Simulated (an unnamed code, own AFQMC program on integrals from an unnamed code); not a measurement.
# Ge₂H₂ (triplet): quantum Monte Carlo beside coupled cluster at angle Ge2–Ge1–H3 = 103.7°, cc-pVDZ

How near does AFQMC come to the top of the ladder for Ge₂H₂ (triplet)?

Method: cc-pVDZ, frozen cores; program: unnamed code, Gaussian basis, and an in-house AFQMC program on its integrals; all values are calculated.

To be run: PBE (unrestricted); r2SCAN (unrestricted); PBE0 (unrestricted); B3LYP (unrestricted); wB97M-V (unrestricted); B2PLYP (unrestricted); CCSD(T) on UHF; CCSDT(Q) on UHF; Phaseless AFQMC, CISD trial on UHF; Phaseless AFQMC, single-determinant trial on UHF; Free-projection AFQMC, CISD trial on UHF.

2 further runs of the same task are left out: 2 that didn't finish.

## Step 1: The geometry

The geometry derives from a PBE0/def2-TZVP stationary point (not a proven minimum). One angle is set to the value named; bond lengths are kept. No spin-orbit coupling is included. The filled d shell of Ge may be among the frozen orbitals whatever the setting's name suggests; the logs give the count.

4 atoms, charge 0, spin multiplicity 3.

Atoms are counted from 1 here; the program's logs count them from 0.

Bond lengths: Ge1–Ge2 2.407 Å, Ge1–H3 1.581 Å, Ge2–H4 1.581 Å. Angles: Ge2–Ge1–H3 103.7°, Ge1–Ge2–H4 103.7°.

## Step 2: PBE (unrestricted)

Contents of in.yaml:

```yaml
crystal:
  periodic: [false, false, false]
  atoms:
    - {symbol: Ge, position_ang: [0.000000, -0.062489, 1.201709]}
    - {symbol: Ge, position_ang: [0.000000, 0.062489, -1.201709]}
    - {symbol: H, position_ang: [0.000000, 1.452439, 1.654456]}
    - {symbol: H, position_ang: [0.000000, -1.452439, -1.654456]}
basis:
  gaussian: {orbitals: cc-pVDZ}
magnetization: {spin_polarized: true, initial_magnetization: 2}
hamiltonian: {xc: {name: PBE}}
output: {orbitals: {seedname: orbitals}}
```

On the command line:

```bash
> dft run in.yaml --threads 1 --pin off --events-out ev --progress --plain --max-ram 1382MiB
```

Log:

```text
Functional definition: PBE
  name "PBE"
  cite "Perdew, Burke & Ernzerhof, Phys. Rev. Lett. 77, 3865 (1996) doi:10.1103/PhysRevLett.77.3865"
  parent pbe
  parameter kappa = 0.804
  parameter beta = 0.06672455060314922
  exchange = pbe_x(kappa = kappa, mu = beta*pi^2/3)
  correlation = pbe_c(beta = beta)
742 factors; integrals over basis functions are off by at most 1.1e-3 eV
mean field evaluation 1: about -113047.5725 eV, gradient 8.8e0 eV
mean field evaluation 2: about -113047.9280 eV, gradient 5.3e0 eV
mean field evaluation 4: about -113048.1902 eV, gradient 3.4e-1 eV
mean field evaluation 8: about -113048.1844 eV, gradient 3.7e-2 eV
mean field evaluation 16: about -113046.2237 eV, gradient 2.5e0 eV
mean field -113048.18445557 eV, -4154.4441519307 hartree, gradient 6.8e-6 eV, S^2 2.003324; 0 other end points of the search recorded, 0 dependent functions left out
reference -113048.18448749 eV, -4154.4441531037 hartree; 34, 32 occupied and 30, 32 virtual orbitals, 742 factors
Total energy: -113048.18448749 eV, -4154.4441531037 hartree
```

Run time: 2.6 s. Hardware: 1 thread of Arm Neoverse V2, shared host.

From the report: ⟨S²⟩ of the determinant 2.003 (pure triplet: 2.00).

## Step 3: r2SCAN (unrestricted)

Changes to in.yaml since step 2:

```diff
@@ -10,3 +10,2 @@
 magnetization: {spin_polarized: true, initial_magnetization: 2}
-hamiltonian: {xc: {name: PBE}}
-output: {orbitals: {seedname: orbitals}}
+hamiltonian: {xc: {name: r2SCAN}}
```

Launched as before.

Log:

```text
Functional definition: r2SCAN
  name "r2SCAN"
  cite "Furness, Kaplan, Ning, Perdew & Sun, J. Phys. Chem. Lett. 11, 8208 (2020) doi:10.1021/acs.jpclett.0c02405"
  cite "Furness, Kaplan, Ning, Perdew & Sun, J. Phys. Chem. Lett. 11, 9248 (2020) doi:10.1021/acs.jpclett.0c03077"
  parent r2scan
  parameter k0 = 0.174
  parameter k1 = 0.065
  parameter a1 = 4.9479
  exchange = r2scan_x(k0 = k0, k1 = k1, a1 = a1)
  correlation = r2scan_c
742 factors; integrals over basis functions are off by at most 1.1e-3 eV
mean field evaluation 1: about -113064.2474 eV, gradient 7.1e0 eV
mean field evaluation 2: about -113064.5419 eV, gradient 3.6e0 eV
mean field evaluation 4: about -113064.6571 eV, gradient 2.5e-1 eV
mean field evaluation 8: about -113064.6563 eV, gradient 2.9e-2 eV
mean field evaluation 16: about -113064.4927 eV, gradient 1.5e0 eV
mean field -113064.65629570 eV, -4155.0494808904 hartree, gradient 2.8e-5 eV, S^2 2.010031; 1 other end points of the search recorded, 0 dependent functions left out
reference -113064.65630628 eV, -4155.0494812791 hartree; 34, 32 occupied and 30, 32 virtual orbitals, 742 factors
Total energy: -113064.65630628 eV, -4155.0494812791 hartree
```

Run time: 5.5 s. Hardware: 1 thread of Arm Neoverse V2, shared host.

From the report: ⟨S²⟩ of the determinant 2.010 (pure triplet: 2.00).

## Step 4: PBE0 (unrestricted)

Changes to in.yaml since step 3:

```diff
@@ -10,2 +10,3 @@
 magnetization: {spin_polarized: true, initial_magnetization: 2}
-hamiltonian: {xc: {name: r2SCAN}}
+hamiltonian: {xc: {name: PBE0}}
+output: {orbitals: {seedname: orbitals}}
```

The command is unchanged.

Log:

```text
Functional definition: PBE0
  name "PBE0"
  cite "Adamo & Barone, J. Chem. Phys. 110, 6158 (1999) doi:10.1063/1.478522"
  cite "Perdew, Burke & Ernzerhof, Phys. Rev. Lett. 77, 3865 (1996) doi:10.1103/PhysRevLett.77.3865"
  parent pbe
  parameter a = 0.25
  parameter kappa = 0.804
  parameter beta = 0.06672455060314922
  exchange = (1 - a)*pbe_x(kappa = kappa, mu = beta*pi^2/3) + a*exact_x
  correlation = pbe_c(beta = beta)
742 factors; integrals over basis functions are off by at most 1.1e-3 eV
mean field evaluation 1: about -113050.7227 eV, gradient 5.8e0 eV
mean field evaluation 2: about -113050.9693 eV, gradient 2.2e0 eV
mean field evaluation 4: about -113051.0124 eV, gradient 3.9e-1 eV
mean field evaluation 8: about -113051.0244 eV, gradient 9.9e-3 eV
mean field evaluation 16: about -113051.0244 eV, gradient 2.3e-5 eV
mean field -113051.02440394 eV, -4154.5485181082 hartree, gradient 2.3e-5 eV, S^2 2.008218; 1 other end points of the search recorded, 0 dependent functions left out
reference -113051.02442797 eV, -4154.5485189911 hartree; 34, 32 occupied and 30, 32 virtual orbitals, 742 factors
Total energy: -113051.02442797 eV, -4154.5485189911 hartree
```

Wall time 3.4 s (1 thread of Arm Neoverse V2, shared host).

From the report: ⟨S²⟩ of the determinant 2.008 (pure triplet: 2.00).

## Step 5: B3LYP (unrestricted)

Changes to in.yaml since step 4:

```diff
@@ -10,3 +10,2 @@
 magnetization: {spin_polarized: true, initial_magnetization: 2}
-hamiltonian: {xc: {name: PBE0}}
-output: {orbitals: {seedname: orbitals}}
+hamiltonian: {xc: {name: B3LYP}}
```

Launched as before.

Log:

```text
Functional definition: B3LYP
  name "B3LYP"
  cite "Stephens, Devlin, Chabalowski & Frisch, J. Phys. Chem. 98, 11623 (1994) doi:10.1021/j100096a001"
  cite "Becke, Phys. Rev. A 38, 3098 (1988) doi:10.1103/PhysRevA.38.3098"
  cite "Lee, Yang & Parr, Phys. Rev. B 37, 785 (1988) doi:10.1103/PhysRevB.37.785"
  cite "Vosko, Wilk & Nusair, Can. J. Phys. 58, 1200 (1980) doi:10.1139/p80-159"
  parameter a0 = 0.2
  parameter ax = 0.72
  parameter ac = 0.81
  exchange = (1 - a0 - ax)*slater_x + ax*b88_x + a0*exact_x
  correlation = (1 - ac)*vwn_rpa_c + ac*lyp_c
742 factors; integrals over basis functions are off by at most 1.1e-3 eV
mean field evaluation 1: about -113067.5698 eV, gradient 6.7e0 eV
mean field evaluation 2: about -113067.8798 eV, gradient 2.8e0 eV
mean field evaluation 4: about -113067.9498 eV, gradient 4.1e-1 eV
mean field evaluation 8: about -113067.9582 eV, gradient 9.7e-3 eV
mean field evaluation 16: about -113067.9582 eV, gradient 6.7e-5 eV
mean field -113067.95816326 eV, -4155.1708222853 hartree, gradient 6.6e-5 eV, S^2 2.004992; 0 other end points of the search recorded, 0 dependent functions left out
reference -113067.95837562 eV, -4155.1708300893 hartree; 34, 32 occupied and 30, 32 virtual orbitals, 742 factors
Total energy: -113067.95837562 eV, -4155.1708300893 hartree
```

Wall time 3 s (1 thread of Arm Neoverse V2, shared host).

From the report: ⟨S²⟩ of the determinant 2.005 (pure triplet: 2.00).

## Step 6: wB97M-V (unrestricted)

Changes to in.yaml since step 5:

```diff
@@ -10,2 +10,3 @@
 magnetization: {spin_polarized: true, initial_magnetization: 2}
-hamiltonian: {xc: {name: B3LYP}}
+hamiltonian: {xc: {name: wB97M-V}}
+output: {orbitals: {seedname: orbitals}}
```

The command is unchanged.

Log:

```text
Functional definition: wB97M-V
  name "wB97M-V"
  cite "Mardirossian & Head-Gordon, J. Chem. Phys. 144, 214110 (2016) doi:10.1063/1.4952647"
  cite "Becke, J. Chem. Phys. 107, 8554 (1997) doi:10.1063/1.475007"
  cite "Vydrov & Van Voorhis, J. Chem. Phys. 133, 244103 (2010) doi:10.1063/1.3521275"
  # Of w^i u^j: cxij and so on, Table III.
  parameter omega = 0.3/bohr
  parameter cx = 0.15
  parameter cx01 = 1.007
  parameter cx10 = 0.259
  parameter css00 = 0.443
  parameter css04 = -1.437
  parameter css10 = -4.535
  parameter css20 = -3.390
  parameter css43 = 4.278
  parameter cos00 = 1.000
  parameter cos10 = 1.358
  parameter cos20 = 2.924
  parameter cos21 = -8.812
  parameter cos60 = -1.390
  parameter cos61 = 9.142
  parameter b = 6.0
  parameter c = 0.01
  gx(w, u) = 1 - cx + cx01*u + cx10*w
  gss(w, u) = css00 + css04*u^4 + css10*w + css20*w^2 + css43*w^4*u^3
  gos(w, u) = cos00 + cos10*w + (cos20 + cos21*u)*w^2 + (cos60 + cos61*u)*w^6
  exchange = spin_sum(e_x_unif_sr(omega)*gx(b97_w, b97_u_x)) + cx*exact_x_sr(omega) + exact_x_lr(omega)
  correlation = spin_sum(e_c_pw_mod_same_spin*gss(b97_w, b97_u_same))
      + integral(e_c_pw_mod_opposite_spin*gos(b97_w_opposite, b97_u_opposite)) + vv10(b, c)
742 factors; integrals over basis functions are off by at most 1.1e-3 eV
201 factors; integrals over basis functions are off by at most 4.3e-6 eV
mean field evaluation 1: about -113058.4693 eV, gradient 5.2e0 eV
mean field evaluation 2: about -113058.7181 eV, gradient 1.6e0 eV
mean field evaluation 4: about -113058.7431 eV, gradient 5.7e-1 eV
mean field evaluation 8: about -113058.7578 eV, gradient 6.1e-2 eV
mean field evaluation 16: about -113058.7579 eV, gradient 2.5e-4 eV
mean field -113058.75793068 eV, -4154.8327199739 hartree, gradient 1.6e-5 eV, S^2 2.011543; 2 other end points of the search recorded, 0 dependent functions left out
reference -113058.75796404 eV, -4154.8327211998 hartree; 34, 32 occupied and 30, 32 virtual orbitals, 742 factors
Total energy: -113058.75796404 eV, -4154.8327211998 hartree
```

Run time: 15 s. Hardware: 1 thread of Arm Neoverse V2, shared host; peak memory 0.31 GiB.

From the report: ⟨S²⟩ of the determinant 2.012 (pure triplet: 2.00).

## Step 7: B2PLYP (unrestricted)

Changes to in.yaml since step 6:

```diff
@@ -10,3 +10,3 @@
 magnetization: {spin_polarized: true, initial_magnetization: 2}
-hamiltonian: {xc: {name: wB97M-V}}
-output: {orbitals: {seedname: orbitals}}
+hamiltonian: {xc: {name: B2PLYP}}
+correlation: {electrons: outside_noble_gas}
```

Launched as before.

Log:

```text
Functional definition: B2PLYP
  name "B2PLYP"
  cite "Grimme, J. Chem. Phys. 124, 034108 (2006) doi:10.1063/1.2148954"
  cite "Becke, Phys. Rev. A 38, 3098 (1988) doi:10.1103/PhysRevA.38.3098"
  cite "Lee, Yang & Parr, Phys. Rev. B 37, 785 (1988) doi:10.1103/PhysRevB.37.785"
  parameter a = 0.53
  parameter c = 0.27
  exchange = (1 - a)*b88_x + a*exact_x
  correlation = (1 - c)*lyp_c + c*(mp2_os + mp2_ss)
742 factors; integrals over basis functions are off by at most 1.1e-3 eV
mean field evaluation 1: about -113040.7613 eV, gradient 4.7e0 eV
mean field evaluation 2: about -113040.7603 eV, gradient 4.7e0 eV
mean field evaluation 4: about -113041.0207 eV, gradient 4.4e-1 eV
mean field evaluation 8: about -113041.0245 eV, gradient 1.5e-2 eV
mean field evaluation 16: about -113041.0245 eV, gradient 1.8e-5 eV
mean field -113041.02449301 eV, -4154.1810281597 hartree, gradient 3.4e-6 eV, S^2 2.015269; 4 other end points of the search recorded, 0 dependent functions left out
28 core orbitals not correlated: weight in the atoms' cores, before any rotation towards them, 0.999 or more for the frozen orbitals, at most 0.001 for the correlated occupied ones
reference -113041.02462859 eV, -4154.1810331423 hartree; 6, 4 occupied and 30, 32 virtual orbitals, 742 factors
second order -5.17634809 eV of doubles, -0.00000000 eV of singles
Total energy: -113042.42224258 eV, -4154.2323945089 hartree
```

Run time: 4.4 s. Hardware: 1 thread of Arm Neoverse V2, shared host.

From the report: ⟨S²⟩ of the determinant 2.015 (pure triplet: 2.00).

## Step 8: CCSD(T) on UHF

Changes to in.yaml since step 7:

```diff
@@ -10,3 +10,2 @@
 magnetization: {spin_polarized: true, initial_magnetization: 2}
-hamiltonian: {xc: {name: B2PLYP}}
-correlation: {electrons: outside_noble_gas}
+correlation: {method: ccsd_t, electrons: outside_noble_gas, hamiltonian_folder: ham}
```

The command is unchanged.

Log:

```text
Functional definition: HF
  name "HF"
  cite "Fock, Z. Phys. 61, 126 (1930) doi:10.1007/BF01340294"
  parent pbe
  exchange = exact_x
  correlation = 0
742 factors; integrals over basis functions are off by at most 1.1e-3 eV
mean field evaluation 1: about -112974.8509 eV, gradient 6.4e0 eV
mean field evaluation 2: about -112974.8545 eV, gradient 6.4e0 eV
mean field evaluation 4: about -112975.4750 eV, gradient 7.8e-1 eV
mean field evaluation 8: about -112975.4910 eV, gradient 6.9e-3 eV
mean field evaluation 16: about -112975.4824 eV, gradient 3.6e-1 eV
mean field evaluation 32: about -112974.5742 eV, gradient 3.6e0 eV
mean field evaluation 64: about -112972.6378 eV, gradient 9.5e-1 eV
mean field evaluation 96: about -112973.6689 eV, gradient 6.8e-3 eV
mean field evaluation 128: about -112972.2279 eV, gradient 2.2e0 eV
mean field -112975.49099822 eV, -4151.7727166465 hartree, gradient 1.7e-6 eV, S^2 2.044855; 8 other end points of the search recorded, 0 dependent functions left out
determinant -112975.49099822 eV, -4151.7727166465 hartree, with singles and doubles -112980.45027259 eV, -4151.9549666178 hartree
determinant -112973.66894810 eV, -4151.7057575395 hartree, with singles and doubles -112978.65233062 eV, -4151.8888934692 hartree
determinant -112973.42500207 eV, -4151.6967926883 hartree, with singles and doubles -112978.59593791 eV, -4151.8868210754 hartree
determinant -112972.64719857 eV, -4151.6682089370 hartree, with singles and doubles -112978.06818316 eV, -4151.8674264460 hartree
determinant -112972.31980186 eV, -4151.6561773295 hartree, with singles and doubles -112978.03222805 eV, -4151.8661051200 hartree
28 core orbitals not correlated: weight in the atoms' cores, before any rotation towards them, 1.000 or more for the frozen orbitals, at most 0.000 for the correlated occupied ones
reference -112975.49099822 eV, -4151.7727166465 hartree; 6, 4 occupied and 30, 32 virtual orbitals, 742 factors
second order -3.95062132 eV of doubles, -0.00000000 eV of singles
cycle   1  -4.95911957 eV  change    1.5e-4 eV  update   1.0e-3
cycle   2  -4.95917390 eV  change   -5.4e-5 eV  update   7.2e-4
cycle   3  -4.95908456 eV  change    8.9e-5 eV  update   2.3e-4
cycle   4  -4.95910687 eV  change   -2.2e-5 eV  update   1.0e-4
cycle   5  -4.95920583 eV  change   -9.9e-5 eV  update   2.6e-5
cycle   6  -4.95924127 eV  change   -3.5e-5 eV  update   7.9e-6
cycle   7  -4.95924442 eV  change   -3.2e-6 eV  update   2.4e-6
perturbative correction -0.19074489 eV, -0.0070097455 hartree
Total energy: -112980.64098754 eV, -4151.9619752629 hartree
```

Run time: 8 s. Hardware: 1 thread of Arm Neoverse V2, shared host.

From the report: ⟨S²⟩ of the determinant 2.045 (pure triplet: 2.00); correlation -5.1500 eV; T1 0.024; largest double amplitude 0.12.

This run also writes the integrals to the folder ham.

(Continued in part 2 of 2.)
